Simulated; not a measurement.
# TaMo4: from a guess to a relaxed structure, part 2 of 3

The task: take a trial cell of TaMo4 to zero force and stress.

DFT PBE, scalar-relativistic, plane waves, PAW.

## Step 4: Spin check on a coarse mesh

input.yaml

```yaml
crystal:
  lattice:
    - [-2.9348895878, 2.9348895878, 2.9348895878]
    - [2.9348895878, -2.9348895878, 2.9348895878]
    - [2.9348895878, 2.9348895878, -2.9348895878]
  atoms:
    - { symbol: Ta, position: [0.0, 0.0, 0.0] }
    - { symbol: Mo, position: [0.0, 0.0, 0.5], spin: 1.0 }
    - { symbol: Mo, position: [0.0, 0.5, 0.0], spin: 1.0 }
    - { symbol: Mo, position: [0.5, 0.0, 0.0], spin: 1.0 }
    - { symbol: Mo, position: [0.5, 0.5, 0.5], spin: 1.0 }
basis:
  ecutwfc: 420
kpoints:
  mp_grid: { grid: [4, 4, 4] }
hamiltonian:
  xc: pbe
scf:
  occupations: { method: gaussian, width: 0.1 }
  lower_state_search: "off"
output:
  forces: true
  stress: true
  eigenvalues: true
  populations: true
magnetization:
  spin_polarized: true
```

The run is started by

```console
$ dft run input.yaml --threads 1 --pin off --max-ram 2560MiB --backend cpu --events-out ev --progress --plain --runs-dir out
```

Standard output (excerpt; [...] marks lines left out):

```text
[...]
SCF converged after 16 iterations
Magnetization: 0.0000 μB (34.5000 up, 34.5000 down)
Absolute magnetization: 0.0000 μB (∫|ρ↑−ρ↓|, with the PAW one-centre terms)
Spin contamination: 0.0000 ħ² per cell (⟨S²⟩ above its minimum at these occupations)
[...]
        0.000000       0.047835      -0.000000
       -0.000000      -0.000000       0.047835
  P = ⅓ Tr σ = 0.0478 GPa (0.478 kbar)
--- Band table (eV; the first three rows and the last of 16) ---
[...]
--- Löwdin populations: 5 sites ---
  site symbol       q [e]    m [muB]
     0     Ta     12.8290    -0.0000
     1     Mo     13.9854     0.0000
     2     Mo     13.9854     0.0000
     3     Mo     13.9854     0.0000
     4     Mo     13.9854     0.0000
  spilling = 0.003326 (of n_electrons = 69.000000)
```

Wall time 13 s (1 thread of Intel Xeon at 2.70GHz, shared host); peak memory 0.42 GiB.

Per atom:

| atom | Löwdin electrons |
| --- | --- |
| Ta1 | 12.83 |
| Mo2 | 13.99 |
| Mo3 | 13.99 |
| Mo4 | 13.99 |
| Mo5 | 13.99 |

The Löwdin counts miss 0.23 of the 69 electrons, which the atomic orbitals do not span, so they are no charges.

The same cell is solved with trial moments on Mo. The largest site moment that stays is 0.00 μB and the cell's total 0.00 μB. The workflow keeps spin only above 0.25 μB on a site, so the next run goes without spin.

## Step 5: Full relaxation

The end of the coarse run is made exact in the group found at a tolerance of 0.06 Å and reduced to its primitive cell.

input.yaml

```yaml
crystal:
  lattice:
    - [-2.9348895878, 2.9348895878, 2.9348895878]
    - [2.9348895878, -2.9348895878, 2.9348895878]
    - [2.9348895878, 2.9348895878, -2.9348895878]
  atoms:
    - { symbol: Ta, position: [0.0, 0.0, 0.0] }
    - { symbol: Mo, position: [0.0, 0.0, 0.5] }
    - { symbol: Mo, position: [0.0, 0.5, 0.0] }
    - { symbol: Mo, position: [0.5, 0.0, 0.0] }
    - { symbol: Mo, position: [0.5, 0.5, 0.5] }
basis:
  ecutwfc: 420
kpoints:
  mp_grid: { grid: [10, 10, 10] }
hamiltonian:
  xc: pbe
scf:
  occupations: { method: gaussian, width: 0.1 }
output:
  forces: true
  stress: true
  eigenvalues: true
  write_density: true
  write_potential: true
  elf: true
  volumetric_format: npy
relax:
  adjacent_minimum: "off"
  f_tol: 0.01
  max_steps: 80
  cell: { stress_tol: 0.05 }
```

The run is started by

```console
$ dft run input.yaml --threads 1 --pin off --max-ram 2560MiB --backend cpu --events-out ev --progress --plain --runs-dir out
```

Standard output:

```text
Warning: RAYON_NUM_THREADS=1 ignored (pool sized by the plan → 1); use --threads N
[... 9 set-up lines as earlier in the session ...]
Crystal: 5 atoms, lattice volume = 101.120 Å³
Basis set: ecut = 420 eV, 1985 PW (Γ), exchange–correlation on 72×72×72 points (8 copies of the dense FFT grid, shifted against one another)
Bands: 42, of which v1, the nominal top of the filled ones, is band 35 counted from 1 (34 counted from 0)
[... 1 set-up line as earlier in the session ...]
Space group: Im-3m (ITA 229), of the structure as read, at distance tolerance 4.7e-5 Å
k-points: 47 of 1000
[... 8 set-up lines as earlier in the session ...]
SCF iter   1: F=—  HF=-29748.269538 eV  |F-HF|=—  |Δ(HF+E_count)|=         —  Δρ=7.52e-3  dr2=4.09e-2  ethr=1.77e-3  ⟨swp⟩=4.6  Hψ=7599  notcnv=0
preconditioner: auto → Kerker (q_TF=auto, 2.560 Å⁻¹)  [metal: Δε(μ)=0.023 eV  Ē_g=3.315 eV  σ=0.100 eV  W_gap=0.13  n_scr=18 (ndim 8)  ℏωp=19.9 eV  f_vac=0.000  D(μ)=5.73/eV (n_scr^D=54)]
SCF iter   2: F=—  HF=-29748.263136 eV  |F-HF|=—  |Δ(HF+E_count)|=   6.40e-3  Δρ=3.71e-3  dr2=8.15e-3  ethr=5.93e-5  ⟨swp⟩=1.0  Hψ=2353  notcnv=0  defer=2
SCF iter   3: F=—  HF=-29748.262425 eV  |F-HF|=—  |Δ(HF+E_count)|=   7.11e-4  Δρ=5.61e-4  dr2=1.52e-4  ethr=1.18e-5  ⟨swp⟩=2.0  Hψ=2465  notcnv=0  defer=2
SCF iter   4: F=—  HF=-29748.262474 eV  |F-HF|=—  |Δ(HF+E_count)|=   4.89e-5  Δρ=9.44e-5  dr2=7.59e-6  ethr=2.20e-7  ⟨swp⟩=2.1  Hψ=2615  notcnv=0  defer=2
SCF iter   5: F=—  HF=-29748.262478 eV  |F-HF|=—  |Δ(HF+E_count)|=   4.33e-6  Δρ=2.53e-5  dr2=7.24e-7  ethr=1.10e-8  ⟨swp⟩=2.1  Hψ=2536  notcnv=0  defer=2
SCF iter   6: F=-29748.262478 eV  HF=-29748.262478 eV  |F-HF|=4.38e-9  |Δ(HF+E_count)|=   1.55e-8  Δρ=6.14e-6  dr2=4.70e-8  ethr=1.45e-10  ⟨swp⟩=12.4  Hψ=12957  notcnv=0
SCF 1 converged in 6 iterations: F = -29748.262478 eV  dr2 = 4.70e-8
relax step   1: F+E_penalty+E_count = -29748.26247846 eV  Δ(F+E_penalty+E_count) = +0.000e0 eV  max|allowed force component| = 1.128e-28 eV/Å  Δτ_max = 0.0000 Å  P = -0.862 GPa  Ω = 101.120 Å³  (6 SCF iters, dr2 threshold 1.00e-7 eV, accepted)
Crystal: 5 atoms, lattice volume = 99.807 Å³
Basis set: ecut = 420 eV, 1961 PW (Γ), exchange–correlation on 72×72×72 points (8 copies of the dense FFT grid, shifted against one another)
[... 2 set-up lines as earlier in the session ...]
iter 1 solved again at ethr=1.92e-5 eV; its pass at ethr=3.10e-3 eV (dr2=1.32e-2 eV) is discarded
SCF iter   1: F=—  HF=-29748.263932 eV  |F-HF|=—  |Δ(HF+E_count)|=         —  Δρ=2.14e-3  dr2=1.31e-2  ethr=1.92e-5  ⟨swp⟩=1.0  Hψ=8972  notcnv=0
preconditioner: auto → Kerker (q_TF=auto, 2.566 Å⁻¹)  [metal: Δε(μ)=0.025 eV  Ē_g=3.359 eV  σ=0.100 eV  W_gap=0.14  n_scr=18 (ndim 8)  ℏωp=20.0 eV  f_vac=0.000  D(μ)=5.67/eV (n_scr^D=54)]
SCF iter   2: F=—  HF=-29748.262266 eV  |F-HF|=—  |Δ(HF+E_count)|=   1.67e-3  Δρ=8.58e-4  dr2=2.18e-3  ethr=1.90e-5  ⟨swp⟩=2.0  Hψ=2339  notcnv=0
SCF iter   3: F=—  HF=-29748.261923 eV  |F-HF|=—  |Δ(HF+E_count)|=   3.42e-4  Δρ=1.47e-4  dr2=3.74e-5  ethr=3.16e-6  ⟨swp⟩=2.0  Hψ=2516  notcnv=0
SCF iter   4: F=—  HF=-29748.261919 eV  |F-HF|=—  |Δ(HF+E_count)|=   4.31e-6  Δρ=2.94e-5  dr2=1.29e-6  ethr=5.42e-8  ⟨swp⟩=2.0  Hψ=2632  notcnv=0
iter 5 did not close the SCF: its close was put off for the readings that it lacked (scf_convergence_deferred on its scf_iter line)
SCF iter   5: F=-29748.261919 eV  HF=-29748.261919 eV  |F-HF|=1.14e-8  |Δ(HF+E_count)|=   1.40e-7  Δρ=7.98e-6  dr2=9.24e-8  ethr=1.88e-9  ⟨swp⟩=2.6  Hψ=3350  notcnv=0
SCF iter   6: F=-29748.261919 eV  HF=-29748.261919 eV  |F-HF|=1.29e-9  |Δ(HF+E_count)|=   1.02e-9  Δρ=2.53e-6  dr2=6.08e-9  ethr=1.34e-10  ⟨swp⟩=7.2  Hψ=11987  notcnv=0
SCF 2 converged in 6 iterations: F = -29748.261919 eV  dr2 = 6.08e-9
relax step   2: F+E_penalty+E_count = -29748.26191892 eV  Δ(F+E_penalty+E_count) = +5.595e-4 eV  max|allowed force component| = 6.679e-30 eV/Å  Δτ_max = 0.0000 Å  P = +1.100 GPa  Ω = 99.807 Å³  energy of the carried Pulay correction = +3.273e-4 eV  (6 SCF iters, dr2 threshold 5.00e-7 eV, rejected (line search))
Crystal: 5 atoms, lattice volume = 100.539 Å³
iter 1 solved again at ethr=5.88e-6 eV; its pass at ethr=3.10e-3 eV (dr2=4.06e-3 eV) is discarded
SCF iter   1: F=—  HF=-29748.264846 eV  |F-HF|=—  |Δ(HF+E_count)|=         —  Δρ=1.19e-3  dr2=4.13e-3  ethr=5.88e-6  ⟨swp⟩=2.7  Hψ=8914  notcnv=0
preconditioner: auto → Kerker (q_TF=auto, 2.562 Å⁻¹)  [metal: Δε(μ)=0.015 eV  Ē_g=3.319 eV  σ=0.100 eV  W_gap=0.09  n_scr=18 (ndim 8)  ℏωp=19.9 eV  f_vac=0.000  D(μ)=5.80/eV (n_scr^D=54)]
SCF iter   2: F=—  HF=-29748.264319 eV  |F-HF|=—  |Δ(HF+E_count)|=   5.26e-4  Δρ=4.72e-4  dr2=6.64e-4  ethr=5.88e-6  ⟨swp⟩=2.0  Hψ=2396  notcnv=0
SCF iter   3: F=—  HF=-29748.264213 eV  |F-HF|=—  |Δ(HF+E_count)|=   1.06e-4  Δρ=8.33e-5  dr2=1.25e-5  ethr=9.62e-7  ⟨swp⟩=2.0  Hψ=2508  notcnv=0
SCF iter   4: F=—  HF=-29748.264209 eV  |F-HF|=—  |Δ(HF+E_count)|=   4.85e-6  Δρ=1.67e-5  dr2=4.25e-7  ethr=1.81e-8  ⟨swp⟩=2.0  Hψ=2627  notcnv=0
SCF iter   5: F=—  HF=-29748.264210 eV  |F-HF|=—  |Δ(HF+E_count)|=   1.73e-6  Δρ=4.27e-6  dr2=2.67e-8  ethr=6.16e-10  ⟨swp⟩=2.2  Hψ=2717  notcnv=0
SCF iter   6: F=—  HF=-29748.264210 eV  |F-HF|=—  |Δ(HF+E_count)|=   1.49e-9  Δρ=1.37e-6  dr2=1.95e-9  ethr=3.86e-11  ⟨swp⟩=2.0  Hψ=2472  notcnv=0
SCF iter   7: F=—  HF=-29748.264210 eV  |F-HF|=—  |Δ(HF+E_count)|=  6.26e-10  Δρ=2.75e-7  dr2=6.75e-11  ethr=2.82e-12  ⟨swp⟩=2.0  Hψ=2617  notcnv=0
SCF iter   8: F=-29748.264210 eV  HF=-29748.264210 eV  |F-HF|=7.28e-12  |Δ(HF+E_count)|=  3.64e-11  Δρ=6.76e-8  dr2=3.76e-12  ethr=1.00e-12  ⟨swp⟩=6.3  Hψ=8150  notcnv=0
SCF 3 converged in 8 iterations: F = -29748.264210 eV  dr2 = 3.76e-12
relax step   3: F+E_penalty+E_count = -29748.26421026 eV  Δ(F+E_penalty+E_count) = -1.732e-3 eV  max|allowed force component| = 1.951e-29 eV/Å  Δτ_max = 0.0000 Å  P = -0.009 GPa  Ω = 100.539 Å³  energy of the carried Pulay correction = +1.444e-4 eV  (8 SCF iters, accepted)
[... 1 set-up line as earlier in the session ...]
iter 1 solved again at ethr=3.15e-8 eV; its pass at ethr=3.10e-3 eV (dr2=2.17e-5 eV) is discarded
SCF iter   1: F=—  HF=-29748.264067 eV  |F-HF|=—  |Δ(HF+E_count)|=         —  Δρ=1.09e-5  dr2=1.65e-8  ethr=3.15e-8  ⟨swp⟩=3.8  Hψ=12956  notcnv=0
preconditioner: auto → Kerker (q_TF=auto, 2.562 Å⁻¹)  [metal: Δε(μ)=0.013 eV  Ē_g=3.323 eV  σ=0.100 eV  W_gap=0.07  n_scr=18 (ndim 8)  ℏωp=19.9 eV  f_vac=0.000  D(μ)=5.78/eV (n_scr^D=54)]
SCF iter   2: F=—  HF=-29748.264069 eV  |F-HF|=—  |Δ(HF+E_count)|=   1.96e-6  Δρ=5.83e-6  dr2=4.49e-9  ethr=2.40e-11  ⟨swp⟩=2.6  Hψ=3701  notcnv=0
iter 3 did not close the SCF: its close was put off for the readings that it lacked (scf_convergence_deferred on its scf_iter line)
SCF iter   3: F=-29748.264069 eV  HF=-29748.264069 eV  |F-HF|=3.64e-12  |Δ(HF+E_count)|=   2.80e-9  Δρ=2.93e-7  dr2=3.51e-11  ethr=6.50e-12  ⟨swp⟩=2.1  Hψ=3453  notcnv=0
iter 4 did not close the SCF: its close was put off for the readings that it lacked (scf_convergence_deferred on its scf_iter line)
SCF iter   4: F=-29748.264069 eV  HF=-29748.264069 eV  |F-HF|=7.28e-12  |Δ(HF+E_count)|=  1.09e-11  Δρ=1.29e-7  dr2=7.81e-12  ethr=1.00e-12  ⟨swp⟩=1.0  Hψ=1974  notcnv=0
iter 5 did not close the SCF: its close was put off for the readings that it lacked (scf_convergence_deferred on its scf_iter line)
SCF iter   5: F=-29748.264069 eV  HF=-29748.264069 eV  |F-HF|=2.18e-11  |Δ(HF+E_count)|=  7.28e-12  Δρ=1.13e-8  dr2=7.60e-14  ethr=1.00e-12  ⟨swp⟩=1.0  Hψ=1974  notcnv=0
iter 6 did not close the SCF: its close was put off for the readings that it lacked (scf_convergence_deferred on its scf_iter line)
SCF iter   6: F=-29748.264069 eV  HF=-29748.264069 eV  |F-HF|=3.64e-12  |Δ(HF+E_count)|=  7.28e-12  Δρ=2.73e-9  dr2=7.02e-15  ethr=1.00e-12  ⟨swp⟩=1.0  Hψ=1974  notcnv=0
SCF iter   7: F=-29748.264069 eV  HF=-29748.264069 eV  |F-HF|=7.28e-12  |Δ(HF+E_count)|=  7.28e-12  Δρ=6.49e-10  dr2=3.08e-16  ethr=1.00e-12  ⟨swp⟩=3.0  Hψ=5924  notcnv=0
SCF 4 converged in 7 iterations: F = -29748.264069 eV  dr2 = 3.08e-16
relax step   4: F+E_penalty+E_count = -29748.26406875 eV  Δ(F+E_penalty+E_count) = +1.415e-4 eV  max|allowed force component| = 1.407e-29 eV/Å  Δτ_max = 0.0000 Å  P = -0.009 GPa  Ω = 100.539 Å³  stress off target by 9.40e-3 GPa  SCF on the basis re-selected at this cell (its energy is not comparable with the rows above)  (7 SCF iters)
basis re-selected at this cell: Δ(F+E_penalty+E_count) = +1.415e-4 eV, ΔP = -0.000 GPa vs the last step (what re-selecting the basis moved, of the pressure what is left beyond the Pulay correction that the steps carried, after the strain that the cell walked since its last selection, with what the two solves' SCF thresholds leave and, on support functions, any second-order correction that the steps lacked; it is no measure of the basis error at this ecutwfc). This SCF's stress stands 9.40e-3 GPa from its target on what of the cell is left free (relax.cell.stress_tol is 5.00e-2 GPa) and its largest allowed force component is 1.41e-29 eV/Å (relax.f_tol is 1.00e-2 eV/Å): within both
SCF converged after 7 iterations
Free energy (F): -29748.264069 eV
Harris-Foulkes:  -29748.264069 eV  (|F-HF|=7.28e-12)
Internal energy: -29748.235191 eV  (E = F + TS)
E sigma→0 (E₀):  -29748.249630 eV
Entropy (-TS):   -0.028878 eV (-5.776 meV/atom)
Fermi energy:    15.507598 eV
--- Per-component energies (eV) ---
  E_band       = -651.111504
  E_kinetic    = 2127.631480
  E_local      = -5191.752604  (includes V_loc(G=0)·N_el)
  E_nonlocal   = 598.303170
  E_hartree    = 1809.787969
  E_xc         = -945.912050
  E_vxc        = -1111.284353  (∫ρ·V_xc dr)
  E_paw        = -21205.523779  (= ΣΔE_a)
  E_vpaw       = -693.585456  (= ΣTr[D̂ρ^β])
  E_aug_tail   = 0.000322  (compensation charges beyond the density's cutoff)
  E_ewald      = -6940.769699
  E_smearing   = -0.028878  (= −TS)
  E_closure    = -0.000000  (closes the sum)
  Σ components = -29748.264069   (vs F -29748.264069, Δ=0.00e0)
--- Forces (eV/Å), atoms counted from 1 ---
  atom   1  Ta     0.00000000     0.00000000     0.00000000
  atom   2  Mo     0.00000000     0.00000000     0.00000000
  atom   3  Mo     0.00000000    -0.00000000     0.00000000
  atom   4  Mo     0.00000000    -0.00000000     0.00000000
  atom   5  Mo     0.00000000     0.00000000     0.00000000
  max |Σ_I F_I| component: 6.23e-29 eV/Å
--- Stress (GPa, compression-positive) ---
       -0.009396       0.000000      -0.000000
        0.000000      -0.009396      -0.000000
        0.000000      -0.000000      -0.009396
  P = ⅓ Tr σ = -0.0094 GPa (-0.094 kbar)
--- Band table (eV; the first three rows and the last of 47) ---
  k-point 0: bands = ["-51.2871", "-45.3006", "-45.2117", "-45.2117", "-45.2117", "-20.1397", "-20.1397", "-20.1397", "-19.5732", "-19.5732", "-19.5732", "-19.1925", "-19.1925", "-19.1925", "-19.0528", "-19.0471", "-19.0471", "-17.3991", "-17.3991", "-17.3991", "9.2240", "10.7323", "10.7323", "11.4934", "11.4934", "11.4934", "11.8090", "12.6413", "12.6413", "14.7942", "14.7942", "14.7942", "16.3124", "16.3124", "16.3124", "17.5885", "17.5885", "17.5885", "19.1636", "19.1636", "19.1636", "19.4489"]
  k-point 1: bands = ["-51.2868", "-45.2988", "-45.2142", "-45.2118", "-45.2118", "-20.1349", "-20.1104", "-20.0982", "-19.5687", "-19.5680", "-19.5603", "-19.2036", "-19.1999", "-19.1887", "-19.0666", "-19.0600", "-19.0507", "-17.4524", "-17.4230", "-17.3994", "9.3489", "10.8134", "10.8261", "11.5452", "11.5584", "11.6316", "11.8928", "12.6985", "12.7102", "14.7392", "14.7778", "14.8793", "16.1317", "16.2391", "16.2749", "17.4206", "17.5102", "17.5186", "18.1844", "18.5057", "18.5566", "19.0320"]
  k-point 2: bands = ["-51.2862", "-45.2933", "-45.2214", "-45.2119", "-45.2119", "-20.1220", "-20.0270", "-19.9808", "-19.5554", "-19.5521", "-19.5231", "-19.2351", "-19.2214", "-19.1792", "-19.1102", "-19.0974", "-19.0583", "-17.5999", "-17.4860", "-17.4001", "9.6939", "11.0388", "11.1031", "11.6591", "11.7417", "12.0318", "12.1820", "12.8671", "12.9111", "14.5862", "14.7321", "15.1289", "15.6368", "16.0220", "16.1826", "16.9397", "17.0869", "17.2246", "17.3524", "17.8148", "17.8691", "18.0434"]
  k-point 46: bands = ["-51.2820", "-45.2627", "-45.2627", "-45.2627", "-45.1618", "-19.6772", "-19.6383", "-19.6383", "-19.5456", "-19.5456", "-19.5456", "-19.1090", "-19.1090", "-19.1090", "-19.0891", "-19.0891", "-19.0891", "-18.1044", "-18.1044", "-18.1044", "12.5799", "12.5799", "12.5799", "13.0993", "13.0993", "13.0993", "13.3187", "13.3187", "13.3187", "13.9113", "13.9113", "14.3918", "15.7565", "15.7565", "15.7565", "15.9303", "15.9303", "15.9303", "16.3412", "16.3412", "16.3412", "17.2594"]
--- Relaxed structure (3 steps of the walk, 2 accepted, 1 SCFs on fresh bases) ---
  F+E_penalty+E_count = -29748.26406875 eV   max|allowed force component| = 1.407e-29 eV/Å   (the final SCF, on the basis selected at the relaxed cell)
  cell:  # Å, volume = 100.5385 Å³
    - [-2.929257208481801, 2.929257208481801, 2.929257208481801]
    - [2.929257208481801, -2.929257208481801, 2.929257208481801]
    - [2.929257208481801, 2.929257208481801, -2.929257208481801]
  atoms:
    - { symbol: Ta, position: [-1.3428620781158057e-47, 4.97356325228076e-47, 4.724885089666723e-47] }
    - { symbol: Mo, position: [0.0, 0.0, 0.5] }
    - { symbol: Mo, position: [0.0, 0.5, 0.0] }
    - { symbol: Mo, position: [0.5, 0.0, 0.0] }
    - { symbol: Mo, position: [0.5, 0.5, 0.5] }
```

Wall time 51 s (1 thread of Intel Xeon at 2.70GHz, shared host); peak memory 0.5 GiB.

The steps of the relaxation:

```
step  energy from step 1 (eV/cell)  largest force component (eV/Å)  pressure (GPa)  volume (Å³)
   1                        0.0000                          0.0000           -0.86       101.12
   2                        0.0006                          0.0000            1.10        99.81
   3                       -0.0017                          0.0000           -0.01       100.54
   4                       -0.0016                          0.0000           -0.01       100.54
```

Step 1 is the start. Step 4 repeats the geometry before it on a plane-wave basis chosen anew for that cell, so its energy need not be comparable with the rows above. Step 2 was tried and not accepted.

Lengths and angles in the start's conventional setting:

|  | before | after | change |
| --- | --- | --- | --- |
| a (Å) | 5.870 | 5.859 | -0.2 % |
| b (Å) | 5.870 | 5.859 | -0.2 % |
| c (Å) | 5.870 | 5.859 | -0.2 % |
| volume (Å³/atom) | 20.22 | 20.11 | -0.6 % |
| shortest distance (Å) | 2.542 | 2.537 | -0.2 % |
| space group (0.01 Å) | Im-3m | Im-3m | same |

The run keeps the 48 symmetry operations of the start, so it could not have lowered the symmetry.

The maps below are laid out on this run's own conventional cell (a, b, c = 5.859, 5.859, 5.859 Å).

Density in a lattice plane of the grid's cell (edges 5.86 and 5.86 Å, at 0.250 of the third edge), which holds Mo.

Values in e/Å³, 12 rows by 12 columns:
```
0.24 0.29 0.52 0.83 0.45 0.19 0.13 0.19 0.45 0.83 0.52 0.28
0.29 0.52 2.66 5.00 2.67 0.45 0.22 0.45 2.67 5.00 2.66 0.52
0.30 0.83 5.00 6.54 5.00 0.83 0.30 0.83 5.00 6.54 5.00 0.83
0.22 0.45 2.67 5.00 2.66 0.52 0.29 0.52 2.66 5.00 2.67 0.45
0.13 0.19 0.45 0.83 0.52 0.29 0.24 0.28 0.52 0.83 0.45 0.19
0.11 0.13 0.22 0.30 0.29 0.24 0.21 0.24 0.29 0.30 0.22 0.13
0.13 0.19 0.45 0.83 0.52 0.29 0.24 0.29 0.52 0.83 0.45 0.19
0.22 0.45 2.67 5.00 2.67 0.52 0.29 0.52 2.66 5.00 2.67 0.45
0.30 0.83 5.00 6.54 5.00 0.83 0.30 0.83 5.00 6.54 5.00 0.83
0.29 0.52 2.67 5.00 2.67 0.45 0.22 0.45 2.67 5.00 2.66 0.52
0.24 0.29 0.52 0.83 0.45 0.19 0.13 0.19 0.45 0.83 0.52 0.29
0.21 0.24 0.29 0.30 0.22 0.13 0.11 0.13 0.22 0.30 0.29 0.24
```
Columns run along the first of these edges and rows up along the second, over one cell in 12 and 12 even steps from the bottom left corner. Atoms in the plane (fractional): Mo at (0.25, 0.75), Mo at (0.75, 0.75), Mo at (0.75, 0.25), Mo at (0.25, 0.25).

ELF in the same plane.

Values, 12 rows by 12 columns:
```
0.39 0.30 0.27 0.39 0.26 0.23 0.36 0.23 0.26 0.39 0.27 0.30
0.41 0.27 0.63 0.75 0.69 0.26 0.36 0.26 0.69 0.75 0.64 0.27
0.37 0.39 0.75 0.40 0.75 0.39 0.37 0.39 0.75 0.40 0.75 0.39
0.36 0.26 0.69 0.75 0.63 0.27 0.41 0.27 0.64 0.75 0.69 0.26
0.36 0.23 0.26 0.39 0.27 0.30 0.39 0.30 0.27 0.39 0.26 0.23
0.38 0.36 0.36 0.37 0.41 0.39 0.31 0.39 0.41 0.37 0.36 0.36
0.36 0.23 0.26 0.39 0.27 0.30 0.39 0.30 0.27 0.39 0.26 0.23
0.36 0.26 0.69 0.75 0.63 0.27 0.41 0.27 0.63 0.75 0.69 0.26
0.37 0.39 0.75 0.40 0.75 0.39 0.37 0.39 0.75 0.40 0.75 0.39
0.41 0.27 0.63 0.75 0.69 0.26 0.36 0.26 0.69 0.75 0.63 0.27
0.39 0.30 0.27 0.39 0.26 0.23 0.36 0.23 0.26 0.39 0.27 0.30
0.31 0.39 0.41 0.37 0.36 0.36 0.38 0.36 0.36 0.37 0.41 0.39
```
Columns run along the first of these edges and rows up along the second, over one cell in 12 and 12 even steps from the bottom left corner. Atoms in the plane (fractional): Mo at (0.25, 0.75), Mo at (0.75, 0.75), Mo at (0.75, 0.25), Mo at (0.25, 0.25).

Both are smooth fields of the valence electrons: close to the nuclei they are not physical.

[end of part 2 of 3]
